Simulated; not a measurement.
**BaMg2P2: structure types compared**

2 trial structures of BaMg2P2 are relaxed, then compared.

A COD entry behind a cell of this session may itself be a prediction, so a difference from it is no test against experiment.

Program: an electronic-structure code. Level of theory: DFT PBE, scalar-relativistic, plane waves, PAW. These are calculated values, not measurements.

### 1 The system as given

It takes space group P-3m1 (No. 164, trigonal). Conventional cell: a = 4.374 Å, b = 4.374 Å, c = 7.627 Å, α = 90.00°, β = 90.00°, γ = 120.00°. Ba (site symmetry -3m) has 6 P at 3.30 Å in its first shell of neighbours. Mg (site symmetry 3m) is surrounded by 4 P at 2.62 to 2.64 Å. P (site symmetry 3m) is surrounded by 4 Mg at 2.62 to 2.64 Å and 3 Ba at 3.30 Å.

Coordinates:

```cif
data_structure
_symmetry_space_group_name_H-M 'P 1'
_symmetry_Int_Tables_number 1
_cell_length_a 4.3743
_cell_length_b 4.3743
_cell_length_c 7.6267
_cell_angle_alpha 90.000
_cell_angle_beta 90.000
_cell_angle_gamma 120.000
_cell_volume 126.38
loop_
_atom_site_label
_atom_site_type_symbol
_atom_site_fract_x
_atom_site_fract_y
_atom_site_fract_z
_atom_site_occupancy
Ba1 Ba 0.00000 0.00000 0.00000 1
Mg1 Mg 0.66667 0.33333 0.37814 1
Mg2 Mg 0.33333 0.66667 0.62186 1
P1 P 0.66667 0.33333 0.72125 1
P2 P 0.33333 0.66667 0.27875 1
```

This is candidate A: structure listed in a database for this formula (P-3m1, No. 164).

### 2 Quick check of gap, pressure and forces (candidate A)

File input.yaml:

```yaml
crystal:
  lattice:
    - [4.3742770079, 0.0, 0.0]
    - [-2.1871385039, 3.788235012, 0.0]
    - [0.0, 0.0, 7.62668553]
  atoms:
    - { symbol: Ba, position: [0.0, 0.0, 0.0] }
    - { symbol: Mg, position: [0.66666667, 0.33333333, 0.37813727] }
    - { symbol: Mg, position: [0.33333333, 0.66666667, 0.62186273] }
    - { symbol: P, position: [0.66666667, 0.33333333, 0.72124853] }
    - { symbol: P, position: [0.33333333, 0.66666667, 0.27875147] }
basis:
  ecutwfc: 420
kpoints:
  mp_grid: { grid: [6, 6, 4] }
hamiltonian:
  xc: pbe
scf:
  occupations: { method: gaussian, width: 0.1 }
  lower_state_search: "off"
output:
  forces: true
  stress: true
  eigenvalues: true
```

Launch:

```bash
> dft run input.yaml --threads 1 --pin off --max-ram 2560MiB --backend cpu --events-out ev --progress --plain --runs-dir out
```

The program printed:

```text
Warning: RAYON_NUM_THREADS=1 ignored (pool sized by the plan → 1); use --threads N
Engine: dft, aarch64-unknown-linux-gnu
Pseudopotentials: kind: paw
Pseudopotential: Ba, paw, valence charge 10, recommended cutoff 420 eV (normal), Ba.paw
Pseudopotential: Mg, paw, valence charge 10, recommended cutoff 420 eV (normal), Mg.paw
Pseudopotential: P, paw, valence charge 5, recommended cutoff 420 eV (normal), P.paw
Functional definition: PBE
  parameter kappa = 0.804
  parameter beta = 0.06672455060314922
  exchange = pbe_x(kappa = kappa, mu = beta*pi^2/3)
  correlation = pbe_c(beta = beta)
Crystal: 5 atoms, lattice volume = 126.380 Å³
Basis set: ecut = 420 eV, 2503 PW (Γ), exchange–correlation on 60×60×108 points (8 copies of the dense FFT grid, shifted against one another)
Bands: 25, of which v1, the nominal top of the filled ones, is band 20 counted from 1 (19 counted from 0)
Symmetry: 12 space group operations
Space group: P-3m1 (ITA 164), of the structure as read, at distance tolerance 5.0e-5 Å
k-points: 24 of 144
Non-local potential: Ba, projectors of the file, l = 0: 3, l = 1: 2, l = 2: 2, l = 3: 2
Non-local potential: Mg, projectors of the file, l = 0: 3, l = 1: 2, l = 2: 1
Non-local potential: P, projectors of the file, l = 0: 2, l = 1: 2, l = 2: 2
PAW form: soft (Blöchl's): semilocal exchange-correlation on the pseudo side does not see the compensation charge
PAW one-centre angular grid: Ba, 194 points (default); XC on 64 Gauss nodes
PAW one-centre angular grid: Mg, 110 points (default); XC on 64 Gauss nodes
PAW one-centre angular grid: P, 110 points (default); XC on 64 Gauss nodes
Initial density: superposition of atomic densities (neutral atoms: chi_scale 0, normalization atom), corrected by the library's trained network
Initial wavefunctions: pseudopotential atomic-orbital guess
Functional: x = pbe(κ = 0.804, μ = 0.2195149727645171), c = pbe(β = 0.06672455060314922)
SCF iter   1: F=—  HF=-11313.342814 eV  |F-HF|=—  |Δ(HF+E_count)|=         —  Δρ=1.43e-3  dr2=4.93e-3  ethr=1.77e-3  ⟨swp⟩=7.6  Hψ=3217  notcnv=0
preconditioner: auto → Resta (q_TF=auto, 2.252 Å⁻¹)  ε∞=3.8  [insulator: Δε(μ)=1.139 eV  Ē_g=9.298 eV  σ=0.100 eV  W_gap=1.00  n_scr=22 (ndim 8)  ℏωp=15.5 eV  f_vac=0.004  D(μ)=0.00/eV (n_scr^D=0)  ε∞_Penn≈3.8]
SCF iter   2: F=—  HF=-11313.341047 eV  |F-HF|=—  |Δ(HF+E_count)|=   1.77e-3  Δρ=8.35e-4  dr2=1.94e-3  ethr=1.23e-5  ⟨swp⟩=2.2  Hψ=1142  notcnv=0  defer=1
SCF iter   3: F=—  HF=-11313.340925 eV  |F-HF|=—  |Δ(HF+E_count)|=   1.22e-4  Δρ=3.64e-4  dr2=2.23e-4  ethr=4.85e-6  ⟨swp⟩=2.0  Hψ=718  notcnv=0
automatic band count: iteration 3 solves 24 bands in place of 25: the levels show a gap, and the empty bands left out lie too high to hold charge; the band table lists the bands solved (type scf.n_extra_bands for more)
SCF iter   4: F=—  HF=-11313.341015 eV  |F-HF|=—  |Δ(HF+E_count)|=   9.08e-5  Δρ=1.20e-4  dr2=3.86e-5  ethr=5.58e-7  ⟨swp⟩=2.3  Hψ=774  notcnv=0
SCF iter   5: F=—  HF=-11313.341027 eV  |F-HF|=—  |Δ(HF+E_count)|=   1.16e-5  Δρ=2.43e-5  dr2=3.98e-6  ethr=9.64e-8  ⟨swp⟩=2.0  Hψ=754  notcnv=0
SCF iter   6: F=—  HF=-11313.341027 eV  |F-HF|=—  |Δ(HF+E_count)|=   3.14e-7  Δρ=7.49e-6  dr2=2.01e-7  ethr=9.96e-9  ⟨swp⟩=2.0  Hψ=784  notcnv=0
SCF iter   7: F=-11313.341027 eV  HF=-11313.341027 eV  |F-HF|=3.25e-9  |Δ(HF+E_count)|=   4.21e-8  Δρ=1.71e-6  dr2=7.73e-9  ethr=2.50e-10  ⟨swp⟩=7.2  Hψ=2955  notcnv=0
SCF 1 converged in 7 iterations: F = -11313.341027 eV  dr2 = 7.73e-9
SCF converged after 7 iterations
Free energy (F): -11313.341027 eV
Harris-Foulkes:  -11313.341027 eV  (|F-HF|=3.25e-9)
Internal energy: -11313.341027 eV  (E = F + TS)
E sigma→0 (E₀):  -11313.341027 eV
Fermi energy:    6.754782 eV
--- Per-component energies (eV) ---
  E_band       = -734.106036
  E_kinetic    = 460.559337
  E_local      = -3972.924464  (includes V_loc(G=0)·N_el)
  E_nonlocal   = 315.550058
  E_hartree    = 1451.569867
  E_xc         = -350.463771
  E_vxc        = -333.799215  (∫ρ·V_xc dr)
  E_paw        = -6949.230757  (= ΣΔE_a)
  E_vpaw       = -106.633425  (= ΣTr[D̂ρ^β])
  E_aug_tail   = -0.000004  (compensation charges beyond the density's cutoff)
  E_ewald      = -2268.401293
  E_smearing   = -0.000000  (= −TS)
  E_closure    = -0.000000  (closes the sum)
  Σ components = -11313.341027   (vs F -11313.341027, Δ=0.00e0)
--- Forces (eV/Å), atoms counted from 1 ---
  atom   1  Ba     0.00000000    -0.00000000     0.00000000
  atom   2  Mg    -0.00000000     0.00000000    -0.05908908
  atom   3  Mg    -0.00000000    -0.00000000     0.05908908
  atom   4  P      0.00000000     0.00000000     0.17820628
  atom   5  P      0.00000000    -0.00000000    -0.17820628
  max |Σ_I F_I| component: 1.85e-17 eV/Å
--- Stress (GPa, compression-positive) ---
        0.154460      -0.000000       0.000000
       -0.000000       0.154460       0.000000
       -0.000000       0.000000       0.059305
  P = ⅓ Tr σ = 0.1227 GPa (1.227 kbar)
--- Band table (eV; the first three rows and the last of 24) ---
  k-point 0: bands = ["-68.7318", "-68.7299", "-35.4969", "-35.4880", "-35.4855", "-35.4855", "-35.4773", "-35.4773", "-20.8289", "-6.3250", "-5.8997", "-5.8997", "-3.3613", "-2.1270", "2.9710", "5.3941", "5.3941", "6.1101", "6.1761", "6.1761", "8.0676", "8.8190", "8.9037", "9.6816"]
  k-point 1: bands = ["-68.7318", "-68.7299", "-35.4969", "-35.4880", "-35.4855", "-35.4855", "-35.4773", "-35.4773", "-20.8289", "-6.3374", "-5.8997", "-5.8997", "-3.2025", "-2.3270", "3.2758", "5.3991", "5.4828", "5.4828", "6.0248", "6.0248", "8.4623", "8.9720", "9.2697", "9.5429"]
  k-point 2: bands = ["-68.7318", "-68.7299", "-35.4969", "-35.4881", "-35.4855", "-35.4855", "-35.4773", "-35.4773", "-20.8289", "-6.3495", "-5.8997", "-5.8997", "-2.8837", "-2.6847", "3.7914", "4.6371", "5.7140", "5.7140", "5.7356", "5.7356", "8.4211", "9.3116", "9.4352", "9.4352"]
  k-point 23: bands = ["-68.7309", "-68.7309", "-35.4950", "-35.4950", "-35.4872", "-35.4792", "-35.4792", "-35.4763", "-20.7834", "-6.3094", "-6.3094", "-6.0467", "-2.3016", "-2.3016", "3.3863", "3.3863", "4.0361", "4.4784", "4.9885", "4.9885", "8.9370", "8.9370", "10.3999", "10.8019"]
```

It took 3.8 s on 1 thread of Arm Neoverse V2, shared host; peak memory 0.38 GiB.

From the probe: pressure 0.1 GPa, largest force 0.18 eV/Å, gap on this mesh 1.16 eV.

[end of part 1 of 4]
